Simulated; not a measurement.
# LuHfF: what a guessed cell relaxes into, part 2 of 3

The task: take a trial cell of LuHfF to zero force and stress.

DFT PBE, scalar-relativistic, plane waves, PAW.

## (3) Coarse relaxation

input.yaml

```yaml
crystal:
  lattice:
    - [3.75362277, 0.0, 0.0]
    - [0.0, 3.75362277, 0.0]
    - [0.0, 0.0, 3.80746727]
  atoms:
    - { symbol: Lu, position: [0.0, 0.0, 0.0] }
    - { symbol: Hf, position: [0.5, 0.5, 0.5] }
    - { symbol: F, position: [0.5, 0.5, 0.0] }
basis:
  ecutwfc: 420
kpoints:
  mp_grid: { grid: [4, 4, 4] }
hamiltonian:
  xc: pbe
scf:
  occupations: { method: gaussian, width: 0.1 }
  lower_state_search: "off"
output:
  forces: true
  stress: true
  eigenvalues: true
relax:
  adjacent_minimum: "off"
  f_tol: 0.04
  max_steps: 70
  cell: { stress_tol: 0.4 }
```

Launch:

```
> dft run input.yaml --threads 1 --pin off --max-ram 2560MiB --backend cpu --events-out ev --progress --plain --runs-dir out
```

Output:

```text
Warning: RAYON_NUM_THREADS=1 ignored (pool sized by the plan → 1); use --threads N
Engine: dft, x86_64-unknown-linux-gnu
Pseudopotentials: kind: paw
Pseudopotential: Lu, paw, valence charge 25, recommended cutoff 420 eV (normal), Lu.paw
Pseudopotential: Hf, paw, valence charge 26, recommended cutoff 420 eV (normal), Hf.paw
Pseudopotential: F, paw, valence charge 7, recommended cutoff 420 eV (normal), F.paw
Functional definition: PBE
  parameter kappa = 0.804
  parameter beta = 0.06672455060314922
  exchange = pbe_x(kappa = kappa, mu = beta*pi^2/3)
  correlation = pbe_c(beta = beta)
Crystal: 3 atoms, lattice volume = 53.646 Å³
Basis set: ecut = 420 eV, 1029 PW (Γ), exchange–correlation on 54×54×54 points (8 copies of the dense FFT grid, shifted against one another)
Bands: 35, of which v1, the nominal top of the filled ones, is band 29 counted from 1 (28 counted from 0)
Symmetry: 16 space group operations
Space group: P4/mmm (ITA 123), of the structure as read, at distance tolerance 3.8e-5 Å
k-points: 18 of 64
Non-local potential: Lu, projectors of the file, l = 0: 3, l = 1: 2, l = 2: 2, l = 3: 3
Non-local potential: Hf, projectors of the file, l = 0: 3, l = 1: 2, l = 2: 2, l = 3: 3
Non-local potential: F, projectors of the file, l = 0: 2, l = 1: 2, l = 2: 1
PAW form: soft (Blöchl's): semilocal exchange-correlation on the pseudo side does not see the compensation charge
PAW one-centre angular grid: Lu, 590 points (default); XC on 64 Gauss nodes
PAW one-centre angular grid: Hf, 590 points (default); XC on 64 Gauss nodes
PAW one-centre angular grid: F, 110 points (default); XC on 64 Gauss nodes
Initial density: superposition of atomic densities (neutral atoms: chi_scale 0, normalization atom), corrected by the library's trained network
Initial wavefunctions: pseudopotential atomic-orbital guess
Functional: x = pbe(κ = 0.804, μ = 0.2195149727645171), c = pbe(β = 0.06672455060314922)
SCF iter   1: F=—  HF=-31261.024448 eV  |F-HF|=—  |Δ(HF+E_count)|=         —  Δρ=1.19e-2  dr2=1.05e-1  ethr=1.77e-3  ⟨swp⟩=5.4  Hψ=2811  notcnv=0
preconditioner: auto → Kerker (q_TF=auto, 2.764 Å⁻¹)  [metal: Δε(μ)=0.070 eV  Ē_g=15.965 eV  σ=0.100 eV  W_gap=0.34  n_scr=18 (ndim 8)  ℏωp=37.3 eV  f_vac=0.000  D(μ)=2.51/eV (n_scr^D=26)]
SCF iter   2: F=—  HF=-31261.001474 eV  |F-HF|=—  |Δ(HF+E_count)|=   2.30e-2  Δρ=5.95e-3  dr2=2.20e-2  ethr=1.81e-4  ⟨swp⟩=2.3  Hψ=1246  notcnv=0  defer=5
SCF iter   3: F=—  HF=-31260.997021 eV  |F-HF|=—  |Δ(HF+E_count)|=   4.45e-3  Δρ=2.76e-3  dr2=5.30e-3  ethr=3.79e-5  ⟨swp⟩=2.0  Hψ=1037  notcnv=0  defer=5
SCF iter   4: F=—  HF=-31260.994981 eV  |F-HF|=—  |Δ(HF+E_count)|=   2.04e-3  Δρ=1.36e-3  dr2=9.40e-4  ethr=9.13e-6  ⟨swp⟩=2.2  Hψ=1149  notcnv=0  defer=5
SCF iter   5: F=—  HF=-31260.994985 eV  |F-HF|=—  |Δ(HF+E_count)|=   4.10e-6  Δρ=7.43e-4  dr2=2.96e-4  ethr=1.62e-6  ⟨swp⟩=2.4  Hψ=1301  notcnv=0  defer=12
SCF iter   6: F=—  HF=-31260.994920 eV  |F-HF|=—  |Δ(HF+E_count)|=   6.48e-5  Δρ=4.08e-4  dr2=7.57e-5  ethr=5.10e-7  ⟨swp⟩=2.3  Hψ=1144  notcnv=0  defer=12
SCF iter   7: F=—  HF=-31260.995268 eV  |F-HF|=—  |Δ(HF+E_count)|=   3.48e-4  Δρ=1.21e-4  dr2=7.90e-6  ethr=1.31e-7  ⟨swp⟩=2.3  Hψ=1166  notcnv=0  defer=12
SCF iter   8: F=—  HF=-31260.995274 eV  |F-HF|=—  |Δ(HF+E_count)|=   5.44e-6  Δρ=5.80e-5  dr2=1.37e-6  ethr=1.36e-8  ⟨swp⟩=3.1  Hψ=1277  notcnv=0  defer=12
SCF iter   9: F=-31260.995273 eV  HF=-31260.995273 eV  |F-HF|=1.81e-8  |Δ(HF+E_count)|=   1.64e-7  Δρ=1.67e-5  dr2=7.90e-8  ethr=1.72e-10  ⟨swp⟩=11.3  Hψ=4408  notcnv=0
SCF 1 converged in 9 iterations: F = -31260.995273 eV  dr2 = 7.90e-8
relax step   1: F+E_penalty+E_count = -31260.99527334 eV  Δ(F+E_penalty+E_count) = +0.000e0 eV  max|allowed force component| = 1.052e-28 eV/Å  Δτ_max = 0.0000 Å  P = +23.201 GPa  Ω = 53.646 Å³  (9 SCF iters, dr2 threshold 1.00e-7 eV, accepted)
Crystal: 3 atoms, lattice volume = 57.113 Å³
Basis set: ecut = 420 eV, 1101 PW (Γ), exchange–correlation on 54×54×54 points (8 copies of the dense FFT grid, shifted against one another)
Initial density: handed on by an earlier stage of this run
Initial wavefunctions: those handed on with the density
iter 1 solved again at ethr=3.70e-4 eV; its pass at ethr=3.10e-3 eV (dr2=2.14e-1 eV) is discarded
SCF iter   1: F=—  HF=-31261.775935 eV  |F-HF|=—  |Δ(HF+E_count)|=         —  Δρ=1.40e-2  dr2=2.16e-1  ethr=3.70e-4  ⟨swp⟩=2.0  Hψ=4402  notcnv=0
preconditioner: auto → Kerker (q_TF=auto, 2.735 Å⁻¹)  [metal: Δε(μ)=0.056 eV  Ē_g=15.879 eV  σ=0.100 eV  W_gap=0.29  n_scr=18 (ndim 8)  ℏωp=36.1 eV  f_vac=0.000  D(μ)=3.74/eV (n_scr^D=32)]
SCF iter   2: F=—  HF=-31261.736345 eV  |F-HF|=—  |Δ(HF+E_count)|=   3.96e-2  Δρ=7.19e-3  dr2=6.14e-2  ethr=3.70e-4  ⟨swp⟩=2.2  Hψ=944  notcnv=0
SCF iter   3: F=—  HF=-31261.720190 eV  |F-HF|=—  |Δ(HF+E_count)|=   1.62e-2  Δρ=3.13e-3  dr2=1.51e-2  ethr=1.06e-4  ⟨swp⟩=2.0  Hψ=824  notcnv=0  defer=1
SCF iter   4: F=—  HF=-31261.718516 eV  |F-HF|=—  |Δ(HF+E_count)|=   1.67e-3  Δρ=2.14e-3  dr2=2.04e-3  ethr=2.61e-5  ⟨swp⟩=2.5  Hψ=1329  notcnv=0  defer=1
SCF iter   5: F=—  HF=-31261.716948 eV  |F-HF|=—  |Δ(HF+E_count)|=   1.57e-3  Δρ=1.20e-3  dr2=4.69e-4  ethr=3.52e-6  ⟨swp⟩=3.1  Hψ=1596  notcnv=0  defer=3
SCF iter   6: F=—  HF=-31261.717007 eV  |F-HF|=—  |Δ(HF+E_count)|=   5.97e-5  Δρ=5.59e-4  dr2=1.27e-4  ethr=8.09e-7  ⟨swp⟩=3.0  Hψ=1254  notcnv=0  defer=3
SCF iter   7: F=—  HF=-31261.717581 eV  |F-HF|=—  |Δ(HF+E_count)|=   5.74e-4  Δρ=1.14e-4  dr2=8.34e-6  ethr=2.20e-7  ⟨swp⟩=3.0  Hψ=1492  notcnv=0  defer=3
SCF iter   8: F=—  HF=-31261.717582 eV  |F-HF|=—  |Δ(HF+E_count)|=   1.65e-6  Δρ=4.52e-5  dr2=1.03e-6  ethr=1.44e-8  ⟨swp⟩=3.1  Hψ=1452  notcnv=0  defer=3
SCF iter   9: F=—  HF=-31261.717581 eV  |F-HF|=—  |Δ(HF+E_count)|=   1.42e-6  Δρ=3.62e-5  dr2=5.37e-7  ethr=5.17e-10  ⟨swp⟩=12.0  Hψ=4163  notcnv=0
SCF iter  10: F=-31261.717581 eV  HF=-31261.717581 eV  |F-HF|=1.39e-8  |Δ(HF+E_count)|=   7.50e-8  Δρ=8.85e-6  dr2=4.55e-8  ethr=5.17e-10  ⟨swp⟩=6.4  Hψ=3041  notcnv=0
SCF 2 converged in 10 iterations: F = -31261.717581 eV  dr2 = 4.55e-8
relax step   2: F+E_penalty+E_count = -31261.71758083 eV  Δ(F+E_penalty+E_count) = -7.223e-1 eV  max|allowed force component| = 8.415e-30 eV/Å  Δτ_max = 0.0000 Å  P = +9.537 GPa  Ω = 57.113 Å³  energy of the carried Pulay correction = -4.584e-3 eV  (10 SCF iters, dr2 threshold 3.00e-7 eV, accepted)
Crystal: 3 atoms, lattice volume = 57.653 Å³
Basis set: ecut = 420 eV, 1133 PW (Γ), exchange–correlation on 54×54×54 points (8 copies of the dense FFT grid, shifted against one another)
iter 1 solved again at ethr=8.29e-5 eV; its pass at ethr=3.10e-3 eV (dr2=4.81e-2 eV) is discarded
SCF iter   1: F=—  HF=-31262.112182 eV  |F-HF|=—  |Δ(HF+E_count)|=         —  Δρ=7.60e-3  dr2=4.79e-2  ethr=8.29e-5  ⟨swp⟩=2.3  Hψ=4542  notcnv=0
preconditioner: auto → Kerker (q_TF=auto, 2.731 Å⁻¹)  [metal: Δε(μ)=0.031 eV  Ē_g=15.839 eV  σ=0.100 eV  W_gap=0.17  n_scr=18 (ndim 8)  ℏωp=35.9 eV  f_vac=0.000  D(μ)=4.68/eV (n_scr^D=56)]
SCF iter   2: F=—  HF=-31262.106104 eV  |F-HF|=—  |Δ(HF+E_count)|=   6.08e-3  Δρ=4.58e-3  dr2=1.92e-2  ethr=8.25e-5  ⟨swp⟩=1.1  Hψ=632  notcnv=0
SCF iter   3: F=—  HF=-31262.103681 eV  |F-HF|=—  |Δ(HF+E_count)|=   2.42e-3  Δρ=1.12e-3  dr2=7.41e-4  ethr=3.30e-5  ⟨swp⟩=2.0  Hψ=1015  notcnv=0
SCF iter   4: F=—  HF=-31262.103691 eV  |F-HF|=—  |Δ(HF+E_count)|=   9.68e-6  Δρ=8.31e-4  dr2=4.58e-4  ethr=1.28e-6  ⟨swp⟩=3.1  Hψ=1595  notcnv=0
SCF iter   5: F=—  HF=-31262.103403 eV  |F-HF|=—  |Δ(HF+E_count)|=   2.88e-4  Δρ=3.32e-4  dr2=9.41e-5  ethr=7.90e-7  ⟨swp⟩=3.6  Hψ=1532  notcnv=0
SCF iter   6: F=—  HF=-31262.104236 eV  |F-HF|=—  |Δ(HF+E_count)|=   8.33e-4  Δρ=2.15e-4  dr2=3.31e-5  ethr=1.62e-7  ⟨swp⟩=3.2  Hψ=1704  notcnv=0  defer=1
SCF iter   7: F=—  HF=-31262.104217 eV  |F-HF|=—  |Δ(HF+E_count)|=   1.95e-5  Δρ=7.15e-5  dr2=1.97e-6  ethr=5.70e-8  ⟨swp⟩=3.0  Hψ=1460  notcnv=0  defer=1
SCF iter   8: F=—  HF=-31262.104218 eV  |F-HF|=—  |Δ(HF+E_count)|=   9.84e-7  Δρ=3.73e-5  dr2=9.19e-7  ethr=3.40e-9  ⟨swp⟩=3.2  Hψ=1630  notcnv=0  defer=1
SCF iter   9: F=-31262.104218 eV  HF=-31262.104218 eV  |F-HF|=7.42e-8  |Δ(HF+E_count)|=   5.19e-8  Δρ=1.92e-5  dr2=9.96e-8  ethr=5.17e-10  ⟨swp⟩=9.9  Hψ=4503  notcnv=0
SCF 3 converged in 9 iterations: F = -31262.104218 eV  dr2 = 9.96e-8
relax step   3: F+E_penalty+E_count = -31262.10421758 eV  Δ(F+E_penalty+E_count) = -3.866e-1 eV  max|allowed force component| = 3.366e-29 eV/Å  Δτ_max = 0.0000 Å  P = +3.667 GPa  Ω = 57.653 Å³  energy of the carried Pulay correction = -4.258e-3 eV  (9 SCF iters, dr2 threshold 3.00e-7 eV, accepted)
[... from here on, the SCF cycles and remarks between the steps are left out ...]
relax step   4: F+E_penalty+E_count = -31262.36153116 eV  Δ(F+E_penalty+E_count) = -2.573e-1 eV  max|allowed force component| = 1.762e-29 eV/Å  Δτ_max = 0.0000 Å  P = +2.000 GPa  Ω = 56.217 Å³  energy of the carried Pulay correction = -7.954e-4 eV  (7 SCF iters, dr2 threshold 3.00e-7 eV, accepted)
relax step   5: F+E_penalty+E_count = -31262.49325990 eV  Δ(F+E_penalty+E_count) = -1.317e-1 eV  max|allowed force component| = 3.024e-29 eV/Å  Δτ_max = 0.0000 Å  P = -0.648 GPa  Ω = 56.298 Å³  energy of the carried Pulay correction = +2.802e-4 eV  (8 SCF iters, dr2 threshold 3.00e-7 eV, accepted)
relax step   6: F+E_penalty+E_count = -31262.52113340 eV  Δ(F+E_penalty+E_count) = -2.787e-2 eV  max|allowed force component| = 1.157e-29 eV/Å  Δτ_max = 0.0000 Å  P = +4.045 GPa  Ω = 52.468 Å³  energy of the carried Pulay correction = +7.712e-3 eV  (9 SCF iters, dr2 threshold 3.00e-7 eV, accepted)
relax step   7: F+E_penalty+E_count = -31262.54599596 eV  Δ(F+E_penalty+E_count) = -2.486e-2 eV  max|allowed force component| = 6.137e-28 eV/Å  Δτ_max = 0.0000 Å  P = -0.601 GPa  Ω = 55.077 Å³  energy of the carried Pulay correction = +3.196e-3 eV  (8 SCF iters, dr2 threshold 3.00e-7 eV, accepted)
relax step   8: F+E_penalty+E_count = -31262.54785427 eV  Δ(F+E_penalty+E_count) = -1.858e-3 eV  max|allowed force component| = 2.524e-29 eV/Å  Δτ_max = 0.0000 Å  P = +0.032 GPa  Ω = 54.651 Å³  energy of the carried Pulay correction = +3.942e-3 eV  (7 SCF iters, dr2 threshold 3.00e-7 eV, accepted)
relax step   9: F+E_penalty+E_count = -31262.68784656 eV  Δ(F+E_penalty+E_count) = -1.400e-1 eV  max|allowed force component| = 4.155e-29 eV/Å  Δτ_max = 0.0000 Å  P = +2.696 GPa  Ω = 54.651 Å³  stress off target by 7.35e0 GPa  SCF on the basis re-selected at this cell (its energy is not comparable with the rows above)  (9 SCF iters)
relax step  10: F+E_penalty+E_count = -31262.75593248 eV  Δ(F+E_penalty+E_count) = -6.809e-2 eV  max|allowed force component| = 4.733e-30 eV/Å  Δτ_max = 0.0000 Å  P = +0.935 GPa  Ω = 55.624 Å³  energy of the carried Pulay correction = -1.684e-3 eV  (9 SCF iters, dr2 threshold 3.00e-7 eV, accepted)
relax step  11: F+E_penalty+E_count = -31262.76486451 eV  Δ(F+E_penalty+E_count) = -8.932e-3 eV  max|allowed force component| = 5.995e-29 eV/Å  Δτ_max = 0.0000 Å  P = -0.666 GPa  Ω = 56.767 Å³  energy of the carried Pulay correction = -4.006e-3 eV  (8 SCF iters, dr2 threshold 3.00e-7 eV, accepted)
relax step  12: F+E_penalty+E_count = -31262.76891300 eV  Δ(F+E_penalty+E_count) = -4.048e-3 eV  max|allowed force component| = 3.681e-30 eV/Å  Δτ_max = 0.0000 Å  P = +0.001 GPa  Ω = 56.282 Å³  energy of the carried Pulay correction = -2.973e-3 eV  (7 SCF iters, dr2 threshold 3.00e-7 eV, accepted)
relax step  13: F+E_penalty+E_count = -31262.77709763 eV  Δ(F+E_penalty+E_count) = -8.185e-3 eV  max|allowed force component| = 0.000e0 eV/Å  Δτ_max = 0.0000 Å  P = +0.149 GPa  Ω = 56.282 Å³  stress off target by 5.01e-1 GPa  SCF on the basis re-selected at this cell (its energy is not comparable with the rows above)  (7 SCF iters)
relax step  14: F+E_penalty+E_count = -31262.77734545 eV  Δ(F+E_penalty+E_count) = -2.478e-4 eV  max|allowed force component| = 1.420e-29 eV/Å  Δτ_max = 0.0000 Å  P = +0.047 GPa  Ω = 56.381 Å³  energy of the carried Pulay correction = -1.729e-4 eV  (6 SCF iters, dr2 threshold 3.00e-7 eV, accepted)
iter 1 solved again at ethr=1.22e-8 eV; its pass at ethr=3.10e-3 eV (dr2=7.07e-6 eV) is discarded
SCF iter   1: F=—  HF=-31262.777612 eV  |F-HF|=—  |Δ(HF+E_count)|=         —  Δρ=3.00e-5  dr2=8.57e-8  ethr=1.22e-8  ⟨swp⟩=5.3  Hψ=5657  notcnv=0
preconditioner: auto → Resta (q_TF=auto, 2.741 Å⁻¹)  ε∞=6.3  [insulator: Δε(μ)=0.171 eV  Ē_g=15.816 eV  σ=0.100 eV  W_gap=0.72  n_scr=20 (ndim 8)  ℏωp=36.3 eV  f_vac=0.000  D(μ)=0.85/eV (n_scr^D=2)  ε∞_Penn≈6.3]
SCF iter   2: F=—  HF=-31262.777548 eV  |F-HF|=—  |Δ(HF+E_count)|=   6.33e-5  Δρ=1.56e-5  dr2=3.10e-8  ethr=1.48e-10  ⟨swp⟩=3.0  Hψ=1640  notcnv=0
SCF iter   3: F=—  HF=-31262.777549 eV  |F-HF|=—  |Δ(HF+E_count)|=   8.84e-8  Δρ=6.66e-6  dr2=8.04e-9  ethr=5.35e-11  ⟨swp⟩=2.6  Hψ=1224  notcnv=0
SCF iter   4: F=—  HF=-31262.777549 eV  |F-HF|=—  |Δ(HF+E_count)|=   1.44e-8  Δρ=2.15e-6  dr2=1.96e-9  ethr=1.39e-11  ⟨swp⟩=3.0  Hψ=1374  notcnv=0
SCF iter   5: F=-31262.777549 eV  HF=-31262.777549 eV  |F-HF|=1.82e-10  |Δ(HF+E_count)|=  7.39e-10  Δρ=8.44e-7  dr2=2.95e-10  ethr=3.31e-12  ⟨swp⟩=7.3  Hψ=3424  notcnv=0
SCF 15 converged in 5 iterations: F = -31262.777549 eV  dr2 = 2.95e-10
relax step  15: F+E_penalty+E_count = -31262.77754855 eV  Δ(F+E_penalty+E_count) = -2.031e-4 eV  max|allowed force component| = 1.473e-29 eV/Å  Δτ_max = 0.0000 Å  P = +0.049 GPa  Ω = 56.381 Å³  stress off target by 6.41e-2 GPa  SCF on the basis re-selected at this cell (its energy is not comparable with the rows above)  (5 SCF iters)
basis re-selected at this cell: Δ(F+E_penalty+E_count) = -2.031e-4 eV, ΔP = +0.001 GPa vs the last step (what re-selecting the basis moved, of the pressure what is left beyond the Pulay correction that the steps carried, after the strain that the cell walked since its last selection, with what the two solves' SCF thresholds leave and, on support functions, any second-order correction that the steps lacked; it is no measure of the basis error at this ecutwfc). This SCF's stress stands 6.41e-2 GPa from its target on what of the cell is left free (relax.cell.stress_tol is 4.00e-1 GPa) and its largest allowed force component is 1.47e-29 eV/Å (relax.f_tol is 4.00e-2 eV/Å): within both
SCF converged after 5 iterations
Free energy (F): -31262.777549 eV
Harris-Foulkes:  -31262.777549 eV  (|F-HF|=1.82e-10)
Internal energy: -31262.773294 eV  (E = F + TS)
E sigma→0 (E₀):  -31262.775421 eV
Entropy (-TS):   -0.004255 eV (-1.418 meV/atom)
Fermi energy:    16.631653 eV
--- Per-component energies (eV) ---
  E_band       = 8.127572
  E_kinetic    = 1047.690602
  E_local      = -12270.548910  (includes V_loc(G=0)·N_el)
  E_nonlocal   = -594.692662
  E_hartree    = 5369.847532
  E_xc         = -597.293819
  E_vxc        = -625.861753  (∫ρ·V_xc dr)
  E_paw        = -14501.091441  (= ΣΔE_a)
  E_vpaw       = 1711.843052  (= ΣTr[D̂ρ^β])
  E_aug_tail   = 0.002116  (compensation charges beyond the density's cutoff)
  E_ewald      = -9716.686711
  E_smearing   = -0.004255  (= −TS)
  E_closure    = 0.000000  (closes the sum)
  Σ components = -31262.777549   (vs F -31262.777549, Δ=0.00e0)
--- Forces (eV/Å), atoms counted from 1 ---
  atom   1  Lu    -0.00000000    -0.00000000     0.00000000
  atom   2  Hf     0.00000000     0.00000000     0.00000000
  atom   3  F      0.00000000     0.00000000     0.00000000
  max |Σ_I F_I| component: 3.16e-29 eV/Å
--- Stress (GPa, compression-positive) ---
        0.041090       0.000000       0.000000
        0.000000       0.041090       0.000000
        0.000000       0.000000       0.064108
  P = ⅓ Tr σ = 0.0488 GPa (0.488 kbar)
--- Band table (eV; the first three rows and the last of 18) ---
  k-point 0: bands = ["-45.7819", "-40.0485", "-14.6477", "-14.1638", "-14.1638", "-10.9404", "-10.7834", "-10.7834", "-10.4944", "4.1746", "4.2193", "4.2193", "4.2667", "4.2689", "4.3056", "4.3056", "7.6695", "7.8201", "7.8201", "11.1684", "11.2101", "11.2559", "11.2782", "11.2782", "11.3243", "11.3632", "11.3632", "14.9278", "16.5118", "17.3858", "17.9906", "17.9906", "19.0661", "19.4957", "20.3601"]
  k-point 1: bands = ["-45.7819", "-40.0485", "-14.6718", "-14.1632", "-14.1632", "-10.8852", "-10.7844", "-10.7844", "-10.5033", "4.1820", "4.2205", "4.2205", "4.2667", "4.2687", "4.3055", "4.3055", "7.3488", "7.8044", "7.8044", "11.2068", "11.2555", "11.2780", "11.2780", "11.3023", "11.3615", "11.3615", "11.7980", "15.1882", "15.8032", "16.9121", "18.4255", "18.4255", "18.8508", "19.5072", "20.5293"]
  k-point 2: bands = ["-45.7819", "-40.0485", "-14.6954", "-14.1626", "-14.1626", "-10.8280", "-10.7854", "-10.7854", "-10.5145", "4.1907", "4.2218", "4.2218", "4.2666", "4.2684", "4.3055", "4.3055", "7.0684", "7.7892", "7.7892", "11.2036", "11.2550", "11.2778", "11.2778", "11.3046", "11.3599", "11.3599", "12.6889", "14.6482", "15.7298", "16.1785", "19.0482", "19.3958", "19.3958", "19.4709", "19.9262"]
  k-point 17: bands = ["-45.7632", "-40.0130", "-14.6433", "-14.3756", "-14.3756", "-11.1532", "-11.1532", "-10.7840", "-10.4217", "4.2064", "4.2116", "4.2116", "4.2554", "4.2918", "4.3006", "4.3006", "7.3239", "7.6277", "7.6277", "11.1426", "11.1426", "11.2776", "11.2977", "11.2996", "11.2996", "11.3119", "15.4092", "16.2832", "16.2832", "16.9310", "16.9310", "19.2416", "19.6878", "20.4483", "22.2629"]
--- Relaxed structure (12 steps of the walk, 12 accepted, 3 SCFs on fresh bases) ---
  F+E_penalty+E_count = -31262.77754855 eV   max|allowed force component| = 1.473e-29 eV/Å   (the final SCF, on the basis selected at the relaxed cell)
  cell:  # Å, volume = 56.3809 Å³
    - [3.339338317768254, 2.419970217504601e-33, 0.0]
    - [2.419970217504601e-33, 3.339338317768254, 0.0]
    - [0.0, 0.0, 5.056043668796815]
  atoms:
    - { symbol: Lu, position: [-2.7547863061987615e-34, -2.7328633731157306e-35, 0.0] }
    - { symbol: Hf, position: [0.5, 0.5, 0.5] }
    - { symbol: F, position: [0.5, 0.5, 0.0] }
```

It took 2.9 min on 1 thread of Intel Xeon at 2.50GHz (Skylake/Cascade Lake), shared host; peak memory 0.39 GiB.

Relaxation path:

| step | E - E(step 1) (eV/cell) | largest force component (eV/Å) | pressure (GPa) | volume (Å³) |
| --- | --- | --- | --- | --- |
| 1 | 0.0000 | 0.0000 | 23.20 | 53.65 |
| 2 | -0.7223 | 0.0000 | 9.54 | 57.11 |
| 3 | -1.1089 | 0.0000 | 3.67 | 57.65 |
| 4 | -1.3663 | 0.0000 | 2.00 | 56.22 |
| 5 | -1.4980 | 0.0000 | -0.65 | 56.30 |
| 6 | -1.5259 | 0.0000 | 4.04 | 52.47 |
| 7 | -1.5507 | 0.0000 | -0.60 | 55.08 |
| 8 | -1.5526 | 0.0000 | 0.03 | 54.65 |
| 9 | -1.6926 | 0.0000 | 2.70 | 54.65 |
| 10 | -1.7607 | 0.0000 | 0.93 | 55.62 |
| 11 | -1.7696 | 0.0000 | -0.67 | 56.77 |
| 12 | -1.7736 | 0.0000 | 0.00 | 56.28 |
| 13 | -1.7818 | 0.0000 | 0.15 | 56.28 |
| 14 | -1.7821 | 0.0000 | 0.05 | 56.38 |
| 15 | -1.7823 | 0.0000 | 0.05 | 56.38 |

Step 1 is the start. Steps 9, 13, 15 each repeat the geometry before them on a plane-wave basis chosen anew, so the energy can jump there without any move.

|  | before | after | change |
| --- | --- | --- | --- |
| a (Å) | 3.754 | 3.339 | -11.0 % |
| b (Å) | 3.754 | 3.339 | -11.0 % |
| c (Å) | 3.807 | 5.056 | +32.8 % |
| volume (Å³/atom) | 17.88 | 18.79 | +5.1 % |
| shortest distance (Å) | 1.904 | 2.361 | +24.0 % |
| space group (0.01 Å) | P4/mmm | P4/mmm | same |

The run keeps the 16 symmetry operations of the start, so it could not have lowered the symmetry.

## (4) Another rough relaxation

The end of the coarse run is made exact in the group found at a tolerance of 0.06 Å and reduced to its primitive cell.

Changes to input.yaml since step 3:

```diff
@@ -2,5 +2,5 @@
   lattice:
-    - [3.75362277, 0.0, 0.0]
-    - [0.0, 3.75362277, 0.0]
-    - [0.0, 0.0, 3.80746727]
+    - [3.3393383178, 0.0, 0.0]
+    - [0.0, 3.3393383178, 0.0]
+    - [0.0, 0.0, 5.0560436688]
   atoms:
@@ -12,3 +12,3 @@
 kpoints:
-  mp_grid: { grid: [4, 4, 4] }
+  mp_grid: { grid: [6, 6, 4] }
 hamiltonian:
```

Launch:

```
> dft run input.yaml --threads 1 --pin off --max-ram 2560MiB --backend cpu --events-out ev --progress --plain --runs-dir out
```

Output, cut to the lines that bear on the results:

```text
Warning: RAYON_NUM_THREADS=1 ignored (pool sized by the plan → 1); use --threads N
[...]
[... 5 set-up lines as earlier in the session ...]
[...]
Crystal: 3 atoms, lattice volume = 56.381 Å³
[...]
  F+E_penalty+E_count = -31262.80599088 eV   max|allowed force component| = 6.153e-29 eV/Å   (the final SCF, on the basis selected at the relaxed cell)
  cell:  # Å, volume = 56.0258 Å³
    - [3.335569490778178, 4.1930531024372683e-35, 0.0]
    - [4.1930531024372683e-35, 3.335569490778178, 0.0]
    - [0.0, 0.0, 5.035561045012854]
  atoms:
    - { symbol: Lu, position: [8.448339681353774e-38, -2.513455854232436e-88, 0.0] }
    - { symbol: Hf, position: [0.49999999999999994, 0.49999999999999994, 0.5] }
    - { symbol: F, position: [0.49999999999999994, 0.49999999999999994, 0.0] }
```

Wall time 48 s (1 thread of Intel Xeon at 2.50GHz (Skylake/Cascade Lake), shared host); peak memory 0.41 GiB.

Relaxation path:

| step | E - E(step 1) (eV/cell) | largest force component (eV/Å) | pressure (GPa) | volume (Å³) |
| --- | --- | --- | --- | --- |
| 1 | 0.0000 | 0.0000 | -0.28 | 56.38 |
| 2 | -0.0007 | 0.0000 | 0.26 | 56.03 |
| 3 | -0.0001 | 0.0000 | 0.24 | 56.03 |

Step 1 is the start. Step 3 repeats the geometry before it on a plane-wave basis chosen anew for that cell, so its energy need not be comparable with the rows above.

|  | before | after | change |
| --- | --- | --- | --- |
| a (Å) | 3.339 | 3.336 | -0.1 % |
| b (Å) | 3.339 | 3.336 | -0.1 % |
| c (Å) | 5.056 | 5.036 | -0.4 % |
| volume (Å³/atom) | 18.79 | 18.68 | -0.6 % |
| shortest distance (Å) | 2.361 | 2.359 | -0.1 % |
| space group (0.01 Å) | P4/mmm | P4/mmm | same |

The run keeps the 16 symmetry operations of the start, so it could not have lowered the symmetry.

(Continued in part 3 of 3.)
